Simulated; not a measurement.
# AsH2+ (triplet): one geometry, many settings at distance As1–H2 = 3.286 Å

Aim: run AsH2+ (triplet) at one geometry under a spread of methods and options, and see what each costs and gives.

Program: an electronic-structure code, Gaussian basis. Level of theory: the settings change from run to run. These are calculated values, not measurements.

14 further runs of the same task are left out: 12 that didn't finish, 2 set aside as unsound or not needed.

## 1. What is computed

The geometry derives from a PBE0/def2-TZVP stationary point (not a proven minimum). One bond is set to the value named and the two fragments are kept rigid. No spin-orbit coupling is included. The filled d shell of As may be among the frozen orbitals whatever the setting's name suggests; the logs give the count.

3 atoms, charge 1, spin multiplicity 3.

Atoms are counted from 1 here; the program's logs count them from 0.

Bond lengths: As1–H3 1.511 Å.

## 2. MRCISD+Q(4,3)/cc-pVDZ

File in.yaml:

```yaml
crystal:
  periodic: [false, false, false]
  atoms:
    - {symbol: As, position_ang: [0.000000, -0.030310, 0.020366]}
    - {symbol: H, position_ang: [0.000000, 1.554425, -2.858246]}
    - {symbol: H, position_ang: [0.000000, 0.698585, 1.344377]}
basis:
  gaussian: {orbitals: cc-pVDZ}
total_charge: 1
magnetization: {spin_polarized: false, initial_magnetization: 2}
hamiltonian: {pseudopotentials: {relativity: scalar}}
correlation: {method: fic_mrcisd_q, electrons: outside_noble_gas, active_space: {window: {electrons: 4, orbitals: 3}}}
```

Launch:

```sh
dft run in.yaml --threads 1 --pin off --events-out ev --progress --plain --max-ram 2393MiB
```

Log, shortened:

```text
Functional definition: HF
  name "HF"
  cite "Fock, Z. Phys. 61, 126 (1930) doi:10.1007/BF01340294"
  parent pbe
[...]
419 factors; integrals over basis functions are off by at most 1.1e-3 eV
[...]
mean field -61342.50187383 eV, -2254.2953644221 hartree, gradient 1.6e-6 eV, S^2 2.000000; 7 other end points of the search recorded, 0 dependent functions left out
reference -61342.50187383 eV, -2254.2953644221 hartree; 18, 16 occupied and 19, 21 virtual orbitals, 419 factors
state -61342.50187383 eV, -2254.2953644221 hartree
contracted CI cycle   1: correlation 0.00000000 eV, 0.0000000000 hartree, residual 1.05e1 eV
contracted CI cycle   2: correlation -2.28789937 eV, -0.0840787510 hartree, residual 1.84e0 eV
contracted CI cycle   3: correlation -2.38619836 eV, -0.0876911724 hartree, residual 5.60e-1 eV
contracted CI cycle   4: correlation -2.39512853 eV, -0.0880193499 hartree, residual 1.66e-1 eV
contracted CI cycle   5: correlation -2.39596325 eV, -0.0880500252 hartree, residual 6.75e-2 eV
contracted CI cycle   6: correlation -2.39611968 eV, -0.0880557740 hartree, residual 3.32e-2 eV
contracted CI cycle   7: correlation -2.39614870 eV, -0.0880568407 hartree, residual 1.29e-2 eV
contracted CI cycle   8: correlation -2.39615232 eV, -0.0880569734 hartree, residual 4.09e-3 eV
contracted CI cycle   9: correlation -2.39615267 eV, -0.0880569865 hartree, residual 1.33e-3 eV
contracted CI cycle  10: correlation -2.39615271 eV, -0.0880569877 hartree, residual 4.37e-4 eV
state -61342.50187383 eV, -2254.2953644221 hartree; corrected -61345.05260579 eV, -2254.3891020927 hartree
WARN: 1 active orbitals are nearly empty or full. The corrections depend on them more than the energy does, and are more stable in an active space without them
Total energy: -61345.05260579 eV, -2254.3891020927 hartree
Relativity: scalar
```

Run time: 4.1 s. Hardware: 1 thread of Intel Xeon at 2.50GHz, shared host.

From the report: 4 determinants; active occupations 2.00, 1.00, 1.00. The report marks this result as in doubt.

## 3. MP2 on UHF/6-31G

File in.yaml:

```yaml
crystal:
  periodic: [false, false, false]
  atoms:
    - {symbol: As, position_ang: [0.000000, -0.030310, 0.020366]}
    - {symbol: H, position_ang: [0.000000, 1.554425, -2.858246]}
    - {symbol: H, position_ang: [0.000000, 0.698585, 1.344377]}
basis:
  gaussian: {orbitals: 6-31G}
total_charge: 1
magnetization: {spin_polarized: true, initial_magnetization: 2}
correlation: {method: mp2, electrons: outside_noble_gas}
```

Same command.

Log, shortened:

```text
Functional definition: HF
  name "HF"
  cite "Fock, Z. Phys. 61, 126 (1930) doi:10.1007/BF01340294"
  parent pbe
[...]
317 factors; integrals over basis functions are off by at most 5.6e-4 eV
[...]
mean field -60805.78673563 eV, -2234.5714468919 hartree, gradient 2.8e-6 eV, S^2 2.007963; 10 other end points of the search recorded, 0 dependent functions left out
14 core orbitals not correlated: weight in the atoms' cores, before any rotation towards them, 0.999 or more for the frozen orbitals, at most 0.000 for the correlated occupied ones
reference -60805.78673563 eV, -2234.5714468919 hartree; 4, 2 occupied and 15, 17 virtual orbitals, 317 factors
second order -0.88540481 eV of doubles, -0.00000000 eV of singles
Total energy: -60806.67214044 eV, -2234.6039849185 hartree
```

Wall time 2.9 s (1 thread of Intel Xeon at 2.50GHz, shared host).

From the report: ⟨S²⟩ of the determinant 2.008 (pure triplet: 2.00).

## 4. CASCI(6,6)/cc-pVDZ

File in.yaml:

```yaml
crystal:
  periodic: [false, false, false]
  atoms:
    - {symbol: As, position_ang: [0.000000, -0.030310, 0.020366]}
    - {symbol: H, position_ang: [0.000000, 1.554425, -2.858246]}
    - {symbol: H, position_ang: [0.000000, 0.698585, 1.344377]}
basis:
  gaussian: {orbitals: cc-pVDZ}
total_charge: 1
magnetization: {spin_polarized: false, initial_magnetization: 2}
correlation: {active_space: {window: {electrons: 6, orbitals: 6}, fixed_orbitals: true}}
```

Launched as before.

Log:

```text
Functional definition: HF
  name "HF"
  cite "Fock, Z. Phys. 61, 126 (1930) doi:10.1007/BF01340294"
  parent pbe
  exchange = exact_x
  correlation = 0
418 factors; integrals over basis functions are off by at most 1.1e-3 eV
mean field evaluation 1: about -60810.6621 eV, gradient 9.7e0 eV
mean field evaluation 2: about -60810.6640 eV, gradient 9.7e0 eV
mean field evaluation 4: about -60814.1920 eV, gradient 6.0e0 eV
mean field evaluation 8: about -60814.4157 eV, gradient 7.8e-2 eV
mean field evaluation 16: about -60814.4223 eV, gradient 1.7e-1 eV
mean field evaluation 32: about -60814.4158 eV, gradient 8.8e-7 eV
mean field evaluation 64: about -60814.4923 eV, gradient 1.2e-2 eV
mean field -60814.49231094 eV, -2234.8913708835 hartree, gradient 2.3e-6 eV, S^2 2.000000; 7 other end points of the search recorded, 0 dependent functions left out
reference -60814.49231094 eV, -2234.8913708835 hartree; 18, 16 occupied and 19, 21 virtual orbitals, 418 factors
state -60814.92482372 eV, -2234.9072654350 hartree
Total energy: -60814.92482372 eV, -2234.9072654350 hartree
```

Wall time 2.4 s (1 thread of Intel Xeon at 2.50GHz, shared host).

From the report: 200 determinants; active occupations 1.99, 1.97, 1.00, 1.00, 0.02, 0.02.

## 5. MRCISD+Q(4,6)/6-31G

Changes to in.yaml since step 4:

```diff
@@ -7,5 +7,5 @@
 basis:
-  gaussian: {orbitals: cc-pVDZ}
+  gaussian: {orbitals: 6-31G}
 total_charge: 1
 magnetization: {spin_polarized: false, initial_magnetization: 2}
-correlation: {active_space: {window: {electrons: 6, orbitals: 6}, fixed_orbitals: true}}
+correlation: {method: fic_mrcisd_q, electrons: outside_noble_gas, active_space: {window: {electrons: 4, orbitals: 6}}}
```

Launched as before.

Log, shortened:

```text
Functional definition: HF
  name "HF"
  cite "Fock, Z. Phys. 61, 126 (1930) doi:10.1007/BF01340294"
  parent pbe
[...]
317 factors; integrals over basis functions are off by at most 5.6e-4 eV
[...]
mean field -60805.75753866 eV, -2234.5703739229 hartree, gradient 2.5e-6 eV, S^2 2.000000; 7 other end points of the search recorded, 0 dependent functions left out
reference -60805.75753866 eV, -2234.5703739229 hartree; 18, 16 occupied and 15, 17 virtual orbitals, 317 factors
state -60806.35336554 eV, -2234.5922701569 hartree
contracted CI cycle   1: correlation 0.00000000 eV, 0.0000000000 hartree, residual 6.18e0 eV
contracted CI cycle   2: correlation -0.65459369 eV, -0.0240558744 hartree, residual 1.63e0 eV
contracted CI cycle   3: correlation -0.70289984 eV, -0.0258310925 hartree, residual 5.55e-1 eV
contracted CI cycle   4: correlation -0.70946014 eV, -0.0260721791 hartree, residual 2.82e-1 eV
contracted CI cycle   5: correlation -0.71185519 eV, -0.0261601956 hartree, residual 1.62e-1 eV
contracted CI cycle   6: correlation -0.71246186 eV, -0.0261824906 hartree, residual 6.17e-2 eV
contracted CI cycle   7: correlation -0.71255867 eV, -0.0261860480 hartree, residual 2.84e-2 eV
contracted CI cycle   8: correlation -0.71259273 eV, -0.0261872997 hartree, residual 2.54e-2 eV
contracted CI cycle   9: correlation -0.71261424 eV, -0.0261880901 hartree, residual 1.46e-2 eV
contracted CI cycle  10: correlation -0.71261795 eV, -0.0261882265 hartree, residual 4.25e-3 eV
contracted CI cycle  11: correlation -0.71261827 eV, -0.0261882384 hartree, residual 1.32e-3 eV
contracted CI cycle  12: correlation -0.71261830 eV, -0.0261882395 hartree, residual 4.55e-4 eV
state -60806.35336554 eV, -2234.5922701569 hartree; corrected -60807.08321475 eV, -2234.6190916206 hartree
Total energy: -60807.08321475 eV, -2234.6190916206 hartree
```

Run time: 11 s. Hardware: 1 thread of Intel Xeon at 2.50GHz, shared host.

From the report: 112 determinants; active occupations 1.96, 1.00, 1.00, 0.03, 0.00, 0.00.

## 6. CCSDTQ on ROHF/STO-3G

File in.yaml:

```yaml
crystal:
  periodic: [false, false, false]
  atoms:
    - {symbol: As, position_ang: [0.000000, -0.030310, 0.020366]}
    - {symbol: H, position_ang: [0.000000, 1.554425, -2.858246]}
    - {symbol: H, position_ang: [0.000000, 0.698585, 1.344377]}
basis:
  gaussian: {orbitals: STO-3G}
total_charge: 1
magnetization: {spin_polarized: false, initial_magnetization: 2}
correlation: {method: ccsdtq, electrons: outside_noble_gas, diis_vectors: 2}
scf: {lower_state_search: off}
output: {forces: true}
```

Launched as before.

Log, shortened:

```text
Functional definition: HF
  name "HF"
  cite "Fock, Z. Phys. 61, 126 (1930) doi:10.1007/BF01340294"
  parent pbe
[...]
221 factors; integrals over basis functions are off by at most 5.6e-8 eV
[...]
mean field -60138.18052215 eV, -2210.0373710663 hartree, gradient 2.4e-8 eV, S^2 2.000000; 1 other end points of the search recorded, 0 dependent functions left out
14 core orbitals not correlated: weight in the atoms' cores, before any rotation towards them, 0.997 or more for the frozen orbitals, at most 0.001 for the correlated occupied ones
reference -60138.18052215 eV, -2210.0373710663 hartree; 4, 2 occupied and 2, 4 virtual orbitals, 221 factors
second order -0.55960130 eV of doubles, -0.01043428 eV of singles
cycle   1  -0.78288390 eV  change   -2.1e-1 eV  update   4.8e-2
[...]
cycle  70  -0.93869110 eV  change    8.3e-9 eV  update   1.7e-8
[...]
Total energy: -60139.11921325 eV, -2210.0718673279 hartree
Atom 0 at     0.000000    -0.030310     0.020366 Å, force    -0.000000    -0.236343    -0.458657 eV/Å
Atom 1 at     0.000000     1.554425    -2.858246 Å, force     0.000000    -0.013808     0.042808 eV/Å
Atom 2 at     0.000000     0.698585     1.344377 Å, force     0.000000     0.250151     0.415849 eV/Å
Dipole moment:     0.000000     0.068748     0.259952 e Å
Checks for a lower state left out: starts, cluster_reference, orbital_swaps, neighbouring_geometries, increment
```

Wall time 45 s (1 thread of Intel Xeon at 2.50GHz, shared host).

From the report: correlation -0.9387 eV; T1 0.011; largest double amplitude 0.08.

## 7. All runs side by side

Where basis and cores are those of an earlier FCI/cc-pVDZ run (-60817.0100 eV), and the state is the same kind, the miss against it is given. † marks a result that the program doubts.

| level | correlated | functions | energy (eV) | from FCI (meV) | time |
| --- | --- | --- | --- | --- | --- |
| MRCISD+Q(4,3)/cc-pVDZ (relativity set) † | outside noble gas | 37 | -61345.0526 |  | 4.1 s |
| MP2 on UHF/6-31G | outside noble gas | 33 | -60806.6721 |  | 2.9 s |
| CASCI(6,6)/cc-pVDZ |  | 37 | -60814.9248 | 2085.2 | 2.4 s |
| MRCISD+Q(4,6)/6-31G | outside noble gas | 33 | -60807.0832 |  | 11 s |
| CCSDTQ on ROHF/STO-3G | outside noble gas | 20 | -60139.1192 |  | 45 s |

## 8. What came out

| quantity | value |
| --- | --- |
| runs | 5 |
| quickest | CASCI(6,6)/cc-pVDZ, 2.4 s |
| slowest | CCSDTQ on ROHF/STO-3G, 45 s |

**Reading.** Total energies in different bases, with other cores or another treatment of relativity can't be set against each other. CCSDTQ on ROHF/STO-3G took 19 times as long as CASCI(6,6)/cc-pVDZ; the jobs differ in more than the method. Hartree-Fock, CASSCF and CASCI lack dynamic correlation by design.
